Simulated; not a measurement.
Program: an electronic-structure code.

The input (input.yaml):

```yaml
crystal:
  lattice:
    - [0.0, 3.899, 3.899]
    - [3.899, 0.0, 3.899]
    - [3.899, 3.899, 0.0]
  atoms:
    - { symbol: Mg, position: [0.00039869, -0.00047323, -0.00013785] }
    - { symbol: O, position: [0.24472548, 0.24356725, 0.24406554] }
    - { symbol: Mg, position: [0.00049673, -0.00041944, 0.49957655] }
    - { symbol: O, position: [0.24472927, 0.24344733, 0.76727315] }
    - { symbol: Mg, position: [0.00057168, 0.49902734, -1.437e-05] }
    - { symbol: O, position: [0.24465114, 0.76703755, 0.24385478] }
    - { symbol: Mg, position: [0.04469826, 0.48484925, 0.48507944] }
    - { symbol: O, position: [0.22676819, 0.75718434, 0.75773802] }
    - { symbol: Mg, position: [0.50044156, -0.00049515, -0.00016601] }
    - { symbol: O, position: [0.76780133, 0.24358666, 0.24406659] }
    - { symbol: Mg, position: [0.48568622, 0.0436685, 0.48511496] }
    - { symbol: O, position: [0.75839611, 0.22579558, 0.75760296] }
    - { symbol: Mg, position: [0.4856338, 0.48482153, 0.04405199] }
    - { symbol: O, position: [0.75847343, 0.75710088, 0.22614423] }
    - { symbol: Mg, position: [0.48553437, 0.48484726, 0.48509684] }
    - { symbol: O, position: [0.75850418, 0.75716874, 0.75773289] }
    - { symbol: Na, position: [0.62543697, 0.62447449, 0.62482218] }
magnetization:
  spin_polarized: true
basis:
  ecutwfc: 420.0
kpoints:
  mp_grid: { grid: [3, 3, 3] }
hamiltonian:
  xc: pbesol
  pseudopotentials: { kind: paw, paw: { folder: soft_1 } }
scf:
  occupations: { method: gaussian, width: 0.02 }
  lower_state_search: "off"
  max_iter: 87
neb:
  images: 0
  f_tol: 0.05
  initial_path: linear
  max_iterations: 8
  final_atoms:
    - { symbol: Mg, position: [-0.00046936, -0.00045336, 0.00035377] }
    - { symbol: O, position: [0.27289912, 0.24175814, 0.24256401] }
    - { symbol: Mg, position: [0.01374645, -0.04429395, 0.51516576] }
    - { symbol: O, position: [0.25480296, 0.23254099, 0.75622006] }
    - { symbol: Mg, position: [0.0137705, 0.51435023, -0.04348811] }
    - { symbol: O, position: [0.25481671, 0.75539854, 0.23336788] }
    - { symbol: Mg, position: [0.01377402, 0.51435018, 0.51515068] }
    - { symbol: O, position: [0.25481839, 0.75539598, 0.75619873] }
    - { symbol: Mg, position: [0.49895128, -0.00046378, 0.00036274] }
    - { symbol: O, position: [0.74117042, 0.24175735, 0.24259251] }
    - { symbol: Mg, position: [0.4989537, -0.0004648, 0.50093223] }
    - { symbol: O, position: [0.74116912, 0.24175436, 0.77426742] }
    - { symbol: Mg, position: [0.49896581, 0.5001127, 0.00035199] }
    - { symbol: O, position: [0.74117396, 0.77346607, 0.24257055] }
    - { symbol: Mg, position: [0.45513669, 0.51432558, 0.51516018] }
    - { symbol: O, position: [0.73195095, 0.75538403, 0.75622186] }
    - { symbol: Na, position: [0.8741347, 0.37468987, 0.37548241] }
  order_check: true
```

Launched with:

```bash
$ dft run input.yaml --threads 4 --pin off --max-ram 10240MiB --backend cpu --events-out ev --progress --plain --runs-dir out
```

What happens when this is run?

The program refused the input.

```
Error: invalid value for `neb.images`: must be ≥ 1; got 0
```

Time and hardware: the PBEsol path search behind this (17 atoms in its input) lasted 0.03 s of wall time on 4 threads of Intel Xeon Platinum 8259CL (Skylake/Cascade Lake). The host was shared, and the program was a development build.
